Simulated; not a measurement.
# CaCu4As2: one candidate structure, part 2 of 2

Where does CaCu4As2 go from the start given, structure listed in a database for this formula (R-3m, No. 166)?

DFT PBE, scalar-relativistic, plane waves, PAW. The steps go on from the part before.

## (3) Relaxing cell and atoms

Contents of input.yaml:

```yaml
crystal:
  lattice:
    - [2.0597807277, 1.1892149576, 7.5534594919]
    - [-2.0597807277, 1.1892149576, 7.5534594919]
    - [0.0, -2.3784299152, 7.5534594919]
  atoms:
    - { symbol: Ca, position: [0.0, 0.0, 0.0] }
    - { symbol: Cu, position: [0.14454057, 0.14454057, 0.14454057] }
    - { symbol: Cu, position: [0.5613398, 0.5613398, 0.5613398] }
    - { symbol: Cu, position: [0.85545943, 0.85545943, 0.85545943] }
    - { symbol: Cu, position: [0.4386602, 0.4386602, 0.4386602] }
    - { symbol: As, position: [0.2521704, 0.2521704, 0.2521704] }
    - { symbol: As, position: [0.7478296, 0.7478296, 0.7478296] }
basis:
  ecutwfc: 420
kpoints:
  mp_grid: { grid: [12, 12, 12] }
hamiltonian:
  xc: pbe
scf:
  occupations: { method: gaussian, width: 0.1 }
output:
  forces: true
  stress: true
  eigenvalues: true
relax:
  adjacent_minimum: "off"
  f_tol: 0.01
  max_steps: 80
  cell: { stress_tol: 0.05 }
```

Launch:

```console
$ dft run input.yaml --threads 1 --pin off --max-ram 2560MiB --backend cpu --events-out ev --progress --plain --runs-dir out
```

Standard output:

```text
Warning: RAYON_NUM_THREADS=1 ignored (pool sized by the plan → 1); use --threads N
basis.fft_grid_basis auto: the FFT boxes are laid along the combinations [[1, 0, -1], [0, 1, -1], [0, 0, 1]] of the cell's own vectors, 4.120, 4.120 and 7.919 Å long. The dense box has 30×30×54 points. Along the cell's own vectors, as sized, it would have 54×54×54, 3.24 times as many. Of the 12 symmetry operations that the crystal satisfies within crystal.symmetry.tolerance (time reversal apart; of a slab, those that keep its plane) the dense box along the cell's own vectors carries 12, and the one as laid loses 8 of those. basis.fft_grid_basis: typed keeps the cell's own vectors: state it where this run's energies or levels are differenced outside the engine with another run's, or held beside a run that keeps those vectors.
Engine: dft, aarch64-unknown-linux-gnu
Pseudopotentials: kind: paw
Pseudopotential: Ca, paw, valence charge 10, recommended cutoff 420 eV (normal), Ca.paw
Pseudopotential: Cu, paw, valence charge 19, recommended cutoff 420 eV (normal), Cu.paw
Pseudopotential: As, paw, valence charge 15, recommended cutoff 420 eV (normal), As.paw
Functional definition: PBE
  parameter kappa = 0.804
  parameter beta = 0.06672455060314922
  exchange = pbe_x(kappa = kappa, mu = beta*pi^2/3)
  correlation = pbe_c(beta = beta)
Crystal: 7 atoms, lattice volume = 111.014 Å³
Basis set: ecut = 420 eV, 2161 PW (Γ), FFT grids on a1−a3, a2−a3, a3, exchange–correlation on 60×60×108 points (8 copies of the dense FFT grid, shifted against one another)
Bands: 70, of which v1, the nominal top of the filled ones, is band 58 counted from 1 (57 counted from 0)
Symmetry: 12 space group operations
Space group: R-3m (ITA 166), of the structure as read, at distance tolerance 4.8e-5 Å
k-points: 189 of 1728
Non-local potential: Ca, projectors of the file, l = 0: 3, l = 1: 2, l = 2: 2
Non-local potential: Cu, projectors of the file, l = 0: 3, l = 1: 2, l = 2: 3, l = 3: 1
Non-local potential: As, projectors of the file, l = 0: 2, l = 1: 2, l = 2: 3, l = 3: 1
PAW form: soft (Blöchl's): semilocal exchange-correlation on the pseudo side does not see the compensation charge
PAW one-centre angular grid: Ca, 110 points (default); XC on 64 Gauss nodes
PAW one-centre angular grid: Cu, 590 points (default); XC on 64 Gauss nodes
PAW one-centre angular grid: As, 590 points (default); XC on 64 Gauss nodes
Initial density: superposition of atomic densities (neutral atoms: chi_scale 0, normalization atom), corrected by the library's trained network
Initial wavefunctions: pseudopotential atomic-orbital guess
Functional: x = pbe(κ = 0.804, μ = 0.2195149727645171), c = pbe(β = 0.06672455060314922)
SCF iter   1: F=—  HF=-38032.235877 eV  |F-HF|=—  |Δ(HF+E_count)|=         —  Δρ=6.29e-3  dr2=9.29e-2  ethr=1.77e-3  ⟨swp⟩=6.5  Hψ=51609  notcnv=0  defer=137
preconditioner: auto → Kerker (q_TF=auto, 2.748 Å⁻¹)  [metal: Δε(μ)=0.004 eV  Ē_g=9.712 eV  σ=0.100 eV  W_gap=0.02  n_scr=36 (ndim 8)  ℏωp=27.8 eV  f_vac=0.010  D(μ)=1.47/eV (n_scr^D=2)]
SCF iter   2: F=—  HF=-38032.230502 eV  |F-HF|=—  |Δ(HF+E_count)|=   5.37e-3  Δρ=1.90e-3  dr2=1.49e-2  ethr=8.01e-5  ⟨swp⟩=1.0  Hψ=15310  notcnv=0  defer=238
SCF iter   3: F=—  HF=-38032.228359 eV  |F-HF|=—  |Δ(HF+E_count)|=   2.14e-3  Δρ=1.64e-3  dr2=1.01e-2  ethr=1.29e-5  ⟨swp⟩=2.3  Hψ=16867  notcnv=0  defer=238
SCF iter   4: F=—  HF=-38032.226876 eV  |F-HF|=—  |Δ(HF+E_count)|=   1.48e-3  Δρ=4.54e-4  dr2=1.38e-3  ethr=8.73e-6  ⟨swp⟩=2.0  Hψ=13165  notcnv=0  defer=238
SCF iter   5: F=—  HF=-38032.226692 eV  |F-HF|=—  |Δ(HF+E_count)|=   1.84e-4  Δρ=2.16e-4  dr2=7.45e-5  ethr=1.19e-6  ⟨swp⟩=2.0  Hψ=17005  notcnv=0  defer=238
SCF iter   6: F=—  HF=-38032.226691 eV  |F-HF|=—  |Δ(HF+E_count)|=   9.28e-7  Δρ=1.03e-4  dr2=1.87e-5  ethr=6.42e-8  ⟨swp⟩=2.0  Hψ=20203  notcnv=0  defer=238
SCF iter   7: F=—  HF=-38032.226692 eV  |F-HF|=—  |Δ(HF+E_count)|=   9.76e-7  Δρ=1.01e-4  dr2=1.48e-5  ethr=1.61e-8  ⟨swp⟩=2.0  Hψ=20115  notcnv=0  defer=238
SCF iter   8: F=—  HF=-38032.226690 eV  |F-HF|=—  |Δ(HF+E_count)|=   2.08e-6  Δρ=4.36e-5  dr2=4.10e-6  ethr=1.27e-8  ⟨swp⟩=2.0  Hψ=20074  notcnv=0  defer=238
SCF iter   9: F=—  HF=-38032.226690 eV  |F-HF|=—  |Δ(HF+E_count)|=   3.89e-7  Δρ=1.64e-5  dr2=5.87e-7  ethr=3.54e-9  ⟨swp⟩=2.0  Hψ=16430  notcnv=0  defer=238
SCF iter  10: F=-38032.226690 eV  HF=-38032.226690 eV  |F-HF|=3.76e-8  |Δ(HF+E_count)|=   8.46e-8  Δρ=5.55e-6  dr2=6.62e-8  ethr=8.62e-11  ⟨swp⟩=7.6  Hψ=60988  notcnv=0
SCF 1 converged in 10 iterations: F = -38032.226690 eV  dr2 = 6.62e-8
relax step   1: F+E_penalty+E_count = -38032.22668958 eV  Δ(F+E_penalty+E_count) = +0.000e0 eV  max|allowed force component| = 2.211e-1 eV/Å  Δτ_max = 0.0000 Å  P = +2.984 GPa  Ω = 111.014 Å³  (10 SCF iters, dr2 threshold 1.00e-7 eV, accepted)
Crystal: 7 atoms, lattice volume = 113.236 Å³
Basis set: ecut = 420 eV, 2203 PW (Γ), FFT grids on a1−a3, a2−a3, a3, exchange–correlation on 60×60×108 points (8 copies of the dense FFT grid, shifted against one another)
Initial density: handed on by an earlier stage of this run
Initial wavefunctions: those handed on with the density
iter 1 solved again at ethr=5.08e-5 eV; its pass at ethr=3.10e-3 eV (dr2=5.89e-2 eV) is discarded
SCF iter   1: F=—  HF=-38032.264606 eV  |F-HF|=—  |Δ(HF+E_count)|=         —  Δρ=6.53e-3  dr2=5.91e-2  ethr=5.08e-5  ⟨swp⟩=1.7  Hψ=52263  notcnv=0
preconditioner: auto → LDOS  [metal: Δε(μ)=0.010 eV  Ē_g=9.599 eV  σ=0.100 eV  W_gap=0.06  n_scr=36 (ndim 8)  ℏωp=27.5 eV  f_vac=0.016  D(μ)=1.34/eV (n_scr^D=2)  β→1.0]
SCF iter   2: F=—  HF=-38032.288250 eV  |F-HF|=—  |Δ(HF+E_count)|=   2.36e-2  Δρ=1.54e-2  dr2=1.73e-1  ethr=5.08e-5  ⟨swp⟩=2.0  Hψ=26469  notcnv=0  recentre
SCF iter   3: F=—  HF=-38032.257410 eV  |F-HF|=—  |Δ(HF+E_count)|=   3.08e-2  Δρ=3.39e-3  dr2=8.45e-3  ethr=5.08e-5  ⟨swp⟩=2.0  Hψ=27403  notcnv=0  defer=765
SCF iter   4: F=—  HF=-38032.255617 eV  |F-HF|=—  |Δ(HF+E_count)|=   1.79e-3  Δρ=2.01e-4  dr2=5.56e-5  ethr=7.28e-6  ⟨swp⟩=2.0  Hψ=16871  notcnv=0  defer=765
SCF iter   5: F=—  HF=-38032.255642 eV  |F-HF|=—  |Δ(HF+E_count)|=   2.52e-5  Δρ=1.66e-4  dr2=2.08e-5  ethr=4.79e-8  ⟨swp⟩=2.0  Hψ=17297  notcnv=0  defer=765
SCF iter   6: F=—  HF=-38032.255642 eV  |F-HF|=—  |Δ(HF+E_count)|=   6.92e-8  Δρ=8.39e-5  dr2=5.55e-6  ethr=1.79e-8  ⟨swp⟩=2.0  Hψ=16706  notcnv=0  defer=765
SCF iter   7: F=-38032.255641 eV  HF=-38032.255641 eV  |F-HF|=4.83e-8  |Δ(HF+E_count)|=   1.07e-6  Δρ=8.77e-6  dr2=8.38e-8  ethr=6.03e-10  ⟨swp⟩=7.0  Hψ=58672  notcnv=0
SCF 2 converged in 7 iterations: F = -38032.255641 eV  dr2 = 8.38e-8
relax step   2: F+E_penalty+E_count = -38032.25564108 eV  Δ(F+E_penalty+E_count) = -2.895e-2 eV  max|allowed force component| = 9.043e-2 eV/Å  Δτ_max = 0.0079 Å  P = +0.918 GPa  Ω = 113.236 Å³  energy of the carried Pulay correction = -9.481e-4 eV  (7 SCF iters, dr2 threshold 7.00e-7 eV, accepted)
Crystal: 7 atoms, lattice volume = 113.943 Å³
Basis set: ecut = 420 eV, 2215 PW (Γ), FFT grids on a1−a3, a2−a3, a3, exchange–correlation on 60×60×108 points (8 copies of the dense FFT grid, shifted against one another)
iter 1 solved again at ethr=5.98e-6 eV; its pass at ethr=3.10e-3 eV (dr2=6.94e-3 eV) is discarded
SCF iter   1: F=—  HF=-38032.261690 eV  |F-HF|=—  |Δ(HF+E_count)|=         —  Δρ=2.74e-3  dr2=6.66e-3  ethr=5.98e-6  ⟨swp⟩=2.1  Hψ=54452  notcnv=0
preconditioner: auto → LDOS  [metal: Δε(μ)=0.007 eV  Ē_g=9.501 eV  σ=0.100 eV  W_gap=0.04  n_scr=36 (ndim 8)  ℏωp=27.4 eV  f_vac=0.012  D(μ)=1.28/eV (n_scr^D=2)  β→1.0]
SCF iter   2: F=—  HF=-38032.264378 eV  |F-HF|=—  |Δ(HF+E_count)|=   2.69e-3  Δρ=5.29e-3  dr2=2.07e-2  ethr=5.74e-6  ⟨swp⟩=2.0  Hψ=24219  notcnv=0  recentre
SCF iter   3: F=—  HF=-38032.260729 eV  |F-HF|=—  |Δ(HF+E_count)|=   3.65e-3  Δρ=1.68e-3  dr2=2.00e-3  ethr=5.74e-6  ⟨swp⟩=2.0  Hψ=24191  notcnv=0
SCF iter   4: F=—  HF=-38032.260332 eV  |F-HF|=—  |Δ(HF+E_count)|=   3.97e-4  Δρ=1.81e-4  dr2=1.72e-5  ethr=1.73e-6  ⟨swp⟩=2.0  Hψ=17384  notcnv=0
SCF iter   5: F=—  HF=-38032.260346 eV  |F-HF|=—  |Δ(HF+E_count)|=   1.37e-5  Δρ=1.07e-4  dr2=7.11e-6  ethr=1.48e-8  ⟨swp⟩=2.0  Hψ=23446  notcnv=0
SCF iter   6: F=—  HF=-38032.260345 eV  |F-HF|=—  |Δ(HF+E_count)|=   5.19e-7  Δρ=3.21e-5  dr2=7.86e-7  ethr=6.13e-9  ⟨swp⟩=2.0  Hψ=17549  notcnv=0
SCF iter   7: F=-38032.260345 eV  HF=-38032.260345 eV  |F-HF|=7.41e-8  |Δ(HF+E_count)|=   1.74e-7  Δρ=9.68e-6  dr2=9.44e-8  ethr=6.03e-10  ⟨swp⟩=4.7  Hψ=47117  notcnv=0
SCF 3 converged in 7 iterations: F = -38032.260345 eV  dr2 = 9.44e-8
relax step   3: F+E_penalty+E_count = -38032.26034520 eV  Δ(F+E_penalty+E_count) = -4.704e-3 eV  max|allowed force component| = 2.566e-2 eV/Å  Δτ_max = 0.0150 Å  P = +0.064 GPa  Ω = 113.943 Å³  energy of the carried Pulay correction = -1.246e-3 eV  (7 SCF iters, dr2 threshold 7.00e-7 eV, accepted)
[... 11 lines left out ...]
relax step   4: F+E_penalty+E_count = -38032.26044723 eV  Δ(F+E_penalty+E_count) = -1.020e-4 eV  max|allowed force component| = 1.277e-2 eV/Å  Δτ_max = 0.0032 Å  P = -0.035 GPa  Ω = 114.136 Å³  energy of the carried Pulay correction = -1.327e-3 eV  (7 SCF iters, dr2 threshold 4.12e-8 eV, accepted)
[... 11 lines left out ...]
relax step   5: F+E_penalty+E_count = -38032.26057168 eV  Δ(F+E_penalty+E_count) = -1.245e-4 eV  max|allowed force component| = 1.847e-3 eV/Å  Δτ_max = 0.0060 Å  P = +0.002 GPa  Ω = 114.099 Å³  energy of the carried Pulay correction = -1.311e-3 eV  (7 SCF iters, dr2 threshold 1.02e-8 eV, accepted)
Initial wavefunctions: pseudopotential atomic-orbital guess (no wavefunctions were taken with the density)
iter 1 solved again at ethr=5.40e-6 eV; its pass at ethr=3.10e-3 eV (dr2=6.26e-3 eV) is discarded
SCF iter   1: F=—  HF=-38032.260246 eV  |F-HF|=—  |Δ(HF+E_count)|=         —  Δρ=4.74e-4  dr2=5.98e-6  ethr=5.40e-6  ⟨swp⟩=2.0  Hψ=75345  notcnv=0
eigensolver tolerance schedule: the retry pair's looser diagonalisation over-reported the residual by 1045.54 of it (diagonalisation noise at an unbounded share of the residual, at the tolerance the schedule requests for it); recorded, not acted on — ethr = c·dr2/N_el stays at c = 1.0e-1
preconditioner: auto → LDOS  [metal: Δε(μ)=0.005 eV  Ē_g=9.478 eV  σ=0.100 eV  W_gap=0.03  n_scr=36 (ndim 8)  ℏωp=27.4 eV  f_vac=0.011  D(μ)=1.30/eV (n_scr^D=2)  β→1.0]
SCF iter   2: F=—  HF=-38032.261794 eV  |F-HF|=—  |Δ(HF+E_count)|=   1.55e-3  Δρ=1.08e-4  dr2=7.82e-6  ethr=5.16e-9  ⟨swp⟩=2.2  Hψ=24299  notcnv=0
SCF iter   3: F=—  HF=-38032.261796 eV  |F-HF|=—  |Δ(HF+E_count)|=   2.54e-6  Δρ=1.69e-4  dr2=1.88e-5  ethr=5.16e-9  ⟨swp⟩=2.0  Hψ=24193  notcnv=0  recentre
SCF iter   4: F=—  HF=-38032.261791 eV  |F-HF|=—  |Δ(HF+E_count)|=   4.73e-6  Δρ=1.56e-5  dr2=1.53e-7  ethr=5.16e-9  ⟨swp⟩=2.0  Hψ=23500  notcnv=0
SCF iter   5: F=—  HF=-38032.261792 eV  |F-HF|=—  |Δ(HF+E_count)|=   1.94e-7  Δρ=6.35e-6  dr2=2.61e-8  ethr=1.32e-10  ⟨swp⟩=2.0  Hψ=17674  notcnv=0
SCF iter   6: F=—  HF=-38032.261792 eV  |F-HF|=—  |Δ(HF+E_count)|=   5.24e-8  Δρ=1.33e-6  dr2=1.06e-9  ethr=2.25e-11  ⟨swp⟩=2.0  Hψ=17037  notcnv=0
SCF iter   7: F=—  HF=-38032.261792 eV  |F-HF|=—  |Δ(HF+E_count)|=   4.85e-9  Δρ=2.98e-7  dr2=1.08e-10  ethr=1.00e-12  ⟨swp⟩=2.3  Hψ=19209  notcnv=0
SCF iter   8: F=-38032.261792 eV  HF=-38032.261792 eV  |F-HF|=1.46e-11  |Δ(HF+E_count)|=  1.31e-10  Δρ=7.53e-8  dr2=4.33e-12  ethr=1.00e-12  ⟨swp⟩=3.8  Hψ=38925  notcnv=0
SCF 6 converged in 8 iterations: F = -38032.261792 eV  dr2 = 4.33e-12
relax step   6: F+E_penalty+E_count = -38032.26179165 eV  Δ(F+E_penalty+E_count) = -1.220e-3 eV  max|allowed force component| = 1.874e-3 eV/Å  Δτ_max = 0.0000 Å  P = -0.008 GPa  Ω = 114.099 Å³  stress off target by 9.45e-3 GPa  SCF on the basis re-selected at this cell (its energy is not comparable with the rows above)  (8 SCF iters)
basis re-selected at this cell: Δ(F+E_penalty+E_count) = -1.220e-3 eV, ΔP = -0.010 GPa vs the last step (what re-selecting the basis moved, of the pressure what is left beyond the Pulay correction that the steps carried, after the strain that the cell walked since its last selection, with what the two solves' SCF thresholds leave and, on support functions, any second-order correction that the steps lacked; it is no measure of the basis error at this ecutwfc). This SCF's stress stands 9.45e-3 GPa from its target on what of the cell is left free (relax.cell.stress_tol is 5.00e-2 GPa) and its largest allowed force component is 1.87e-3 eV/Å (relax.f_tol is 1.00e-2 eV/Å): within both
SCF converged after 8 iterations
Free energy (F): -38032.261792 eV
Harris-Foulkes:  -38032.261792 eV  (|F-HF|=1.46e-11)
Internal energy: -38032.255307 eV  (E = F + TS)
E sigma→0 (E₀):  -38032.258549 eV
Entropy (-TS):   -0.006485 eV (-0.926 meV/atom)
Fermi energy:    13.131168 eV
--- Per-component energies (eV) ---
  E_band       = -2198.155074
  E_kinetic    = 1686.452166
  E_local      = -27129.562485  (includes V_loc(G=0)·N_el)
  E_nonlocal   = 299.892738
  E_hartree    = 12587.217403
  E_xc         = -653.307058
  E_vxc        = -791.409316  (∫ρ·V_xc dr)
  E_paw        = -11196.729595  (= ΣΔE_a)
  E_vpaw       = -1437.963961  (= ΣTr[D̂ρ^β])
  E_aug_tail   = 0.001066  (compensation charges beyond the density's cutoff)
  E_ewald      = -13626.219543
  E_smearing   = -0.006485  (= −TS)
  E_closure    = 0.000000  (closes the sum)
  Σ components = -38032.261792   (vs F -38032.261792, Δ=0.00e0)
--- Forces (eV/Å), atoms counted from 1 ---
  atom   1  Ca    -0.00000000     0.00000000    -0.00000000
  atom   2  Cu     0.00000000    -0.00000000     0.00187352
  atom   3  Cu     0.00000000     0.00000000    -0.00009994
  atom   4  Cu     0.00000000     0.00000000    -0.00187352
  atom   5  Cu    -0.00000000    -0.00000000     0.00009994
  atom   6  As    -0.00000000    -0.00000000     0.00032285
  atom   7  As     0.00000000     0.00000000    -0.00032285
  max |Σ_I F_I| component: 8.49e-19 eV/Å
--- Stress (GPa, compression-positive) ---
       -0.007461      -0.000000      -0.000000
       -0.000000      -0.007461      -0.000000
       -0.000000      -0.000000      -0.009450
  P = ⅓ Tr σ = -0.0081 GPa (-0.081 kbar)
--- Band table (eV; the first three rows and the last of 189) ---
  k-point 0: bands = ["-99.6633", "-99.6628", "-99.5171", "-99.5119", "-57.0731", "-57.0731", "-57.0724", "-57.0724", "-56.9915", "-56.9846", "-56.9502", "-56.9450", "-56.8901", "-56.8901", "-56.8645", "-56.8645", "-27.8891", "-22.5220", "-22.5219", "-22.5189", "-22.5189", "-22.5189", "-22.5189", "-22.5107", "-22.5107", "-22.5106", "-22.5106", "-8.9598", "-8.9062", "-8.9062", "0.5775", "1.4330", "6.7142", "8.4824", "8.4824", "8.6739", "8.6739", "9.1284", "9.3303", "9.3578", "9.3578", "9.5702", "9.5702", "10.2600", "10.2600", "10.3474", "10.4591", "10.5794", "10.5794", "10.8214", "10.8214", "10.8578", "10.8578", "12.3953", "12.9961", "12.9961", "13.3819", "13.7310", "13.7310", "14.3961", "14.6587", "15.6772", "15.6772", "17.0907", "17.0907", "17.1125", "17.1125", "18.2777", "18.2777", "18.3258"]
  k-point 1: bands = ["-99.6633", "-99.6628", "-99.5170", "-99.5120", "-57.0732", "-57.0731", "-57.0724", "-57.0724", "-56.9916", "-56.9847", "-56.9501", "-56.9451", "-56.8902", "-56.8897", "-56.8648", "-56.8643", "-27.8888", "-22.5219", "-22.5219", "-22.5190", "-22.5189", "-22.5189", "-22.5189", "-22.5108", "-22.5107", "-22.5106", "-22.5106", "-8.9584", "-8.9115", "-8.9073", "0.6358", "1.4634", "6.7628", "8.3985", "8.5059", "8.5624", "8.7025", "9.1079", "9.3557", "9.3746", "9.3970", "9.5749", "9.5826", "10.2494", "10.2615", "10.3635", "10.4365", "10.5452", "10.5598", "10.7982", "10.8072", "10.8252", "10.8336", "12.1224", "12.7952", "12.9236", "13.0185", "13.4793", "14.0664", "14.6166", "14.7742", "15.7381", "15.9532", "16.4010", "16.7123", "17.5695", "17.7518", "18.0466", "18.2734", "18.5630"]
  k-point 2: bands = ["-99.6633", "-99.6628", "-99.5168", "-99.5122", "-57.0733", "-57.0731", "-57.0724", "-57.0724", "-56.9917", "-56.9847", "-56.9500", "-56.9455", "-56.8904", "-56.8884", "-56.8657", "-56.8640", "-27.8880", "-22.5218", "-22.5218", "-22.5190", "-22.5189", "-22.5189", "-22.5188", "-22.5108", "-22.5107", "-22.5106", "-22.5105", "-8.9545", "-8.9259", "-8.9104", "0.8032", "1.5495", "6.8805", "8.1932", "8.2798", "8.5749", "8.7837", "9.0586", "9.3710", "9.4252", "9.5007", "9.5885", "9.6311", "10.2208", "10.2314", "10.2844", "10.4127", "10.4934", "10.4978", "10.7244", "10.7562", "10.7788", "10.8267", "11.7350", "12.0358", "12.6316", "12.7951", "13.1016", "14.3253", "14.5717", "15.0944", "16.0068", "16.2980", "16.3181", "16.7261", "17.6109", "18.1385", "18.3066", "18.6695", "18.6720"]
  k-point 188: bands = ["-99.6633", "-99.6628", "-99.5171", "-99.5119", "-57.0731", "-57.0731", "-57.0724", "-57.0724", "-56.9915", "-56.9846", "-56.9502", "-56.9450", "-56.8901", "-56.8901", "-56.8645", "-56.8645", "-27.8891", "-22.5220", "-22.5219", "-22.5189", "-22.5189", "-22.5189", "-22.5189", "-22.5107", "-22.5107", "-22.5106", "-22.5106", "-8.9602", "-8.9062", "-8.9062", "0.8205", "1.1105", "7.4387", "8.2002", "8.4246", "8.4246", "8.7513", "8.7513", "9.3393", "9.3393", "9.5743", "9.5743", "9.7589", "10.0841", "10.3085", "10.3085", "10.4666", "10.5266", "10.5266", "10.8229", "10.8229", "10.8482", "10.8482", "11.6834", "13.0459", "13.0459", "13.6475", "13.6475", "13.9235", "14.2181", "15.6959", "15.6959", "16.5009", "16.5340", "17.0032", "17.0032", "17.0444", "17.0444", "19.2859", "19.2859"]
--- Relaxed structure (5 steps of the walk, 5 accepted, 1 SCFs on fresh bases) ---
  F+E_penalty+E_count = -38032.26179165 eV   max|allowed force component| = 1.874e-3 eV/Å   (the final SCF, on the basis selected at the relaxed cell)
  cell:  # Å, volume = 114.0988 Å³
    - [2.084001086271396, 1.203198588150263, 7.583933956919894]
    - [-2.084001086271396, 1.203198588150263, 7.583933956919894]
    - [5.418338361984407e-34, -2.406397176300526, 7.583933956919894]
  atoms:
    - { symbol: Ca, position: [1.6404247596151637e-20, 1.6404247596151595e-20, 1.6404247596151652e-20] }
    - { symbol: Cu, position: [0.14468957167571725, 0.14468957167571725, 0.14468957167571725] }
    - { symbol: Cu, position: [0.5626532488644035, 0.5626532488644035, 0.5626532488644035] }
    - { symbol: Cu, position: [0.855310428324283, 0.855310428324283, 0.855310428324283] }
    - { symbol: Cu, position: [0.4373467511355965, 0.4373467511355965, 0.4373467511355965] }
    - { symbol: As, position: [0.2527759190866025, 0.2527759190866025, 0.2527759190866025] }
    - { symbol: As, position: [0.7472240809133974, 0.7472240809133974, 0.7472240809133974] }
```

It took 8.1 min on 1 thread of Arm Neoverse V2, shared host; peak memory 1.2 GiB.

Step by step:

```
step  E - E(step 1) (eV/cell)  largest force component (eV/Å)  pressure (GPa)  volume (Å³)
   1                   0.0000                          0.2211            2.98       111.01
   2                  -0.0290                          0.0904            0.92       113.24
   3                  -0.0337                          0.0257            0.06       113.94
   4                  -0.0338                          0.0128           -0.04       114.14
   5                  -0.0339                          0.0018            0.00       114.10
   6                  -0.0351                          0.0019           -0.01       114.10
```

Step 1 is the start. Step 6 repeats the geometry before it on a plane-wave basis chosen anew for that cell, so its energy need not be comparable with the rows above.

Lengths and angles in the start's conventional setting:

|  | before | after | change |
| --- | --- | --- | --- |
| a (Å) | 4.120 | 4.168 | +1.2 % |
| b (Å) | 4.120 | 4.168 | +1.2 % |
| c (Å) | 22.660 | 22.752 | +0.4 % |
| volume (Å³/atom) | 15.86 | 16.30 | +2.8 % |
| shortest distance (Å) | 2.439 | 2.459 | +0.8 % |
| space group (0.01 Å) | R-3m | R-3m | same |

The run keeps the 12 symmetry operations of the start, so it could not have lowered the symmetry.

## (4) Results

The summary covers parts 1 to 2. Changes of volume or cell count from the first structure of part 1.

Formation energies count from the elements, computed with the same settings in runs not shown here.

```
                          quantity                                                                        value
               cell (conventional)  a = 4.168 Å, b = 4.168 Å, c = 22.752 Å, α = 90.00°, β = 90.00°, γ = 120.00°
                       space group                                                               R-3m (No. 166)
                            volume                                                                16.30 Å³/atom
                   gap on the mesh                                                                 none (metal)
formation energy from the elements                                                               -0.347 eV/atom
```

**Reading.** The space group stayed R-3m, and from the first guess the volume went from 15.86 to 16.30 Å³/atom. With -0.35 eV/atom it lies under the elements, which doesn't yet make it stable against other compounds of them.
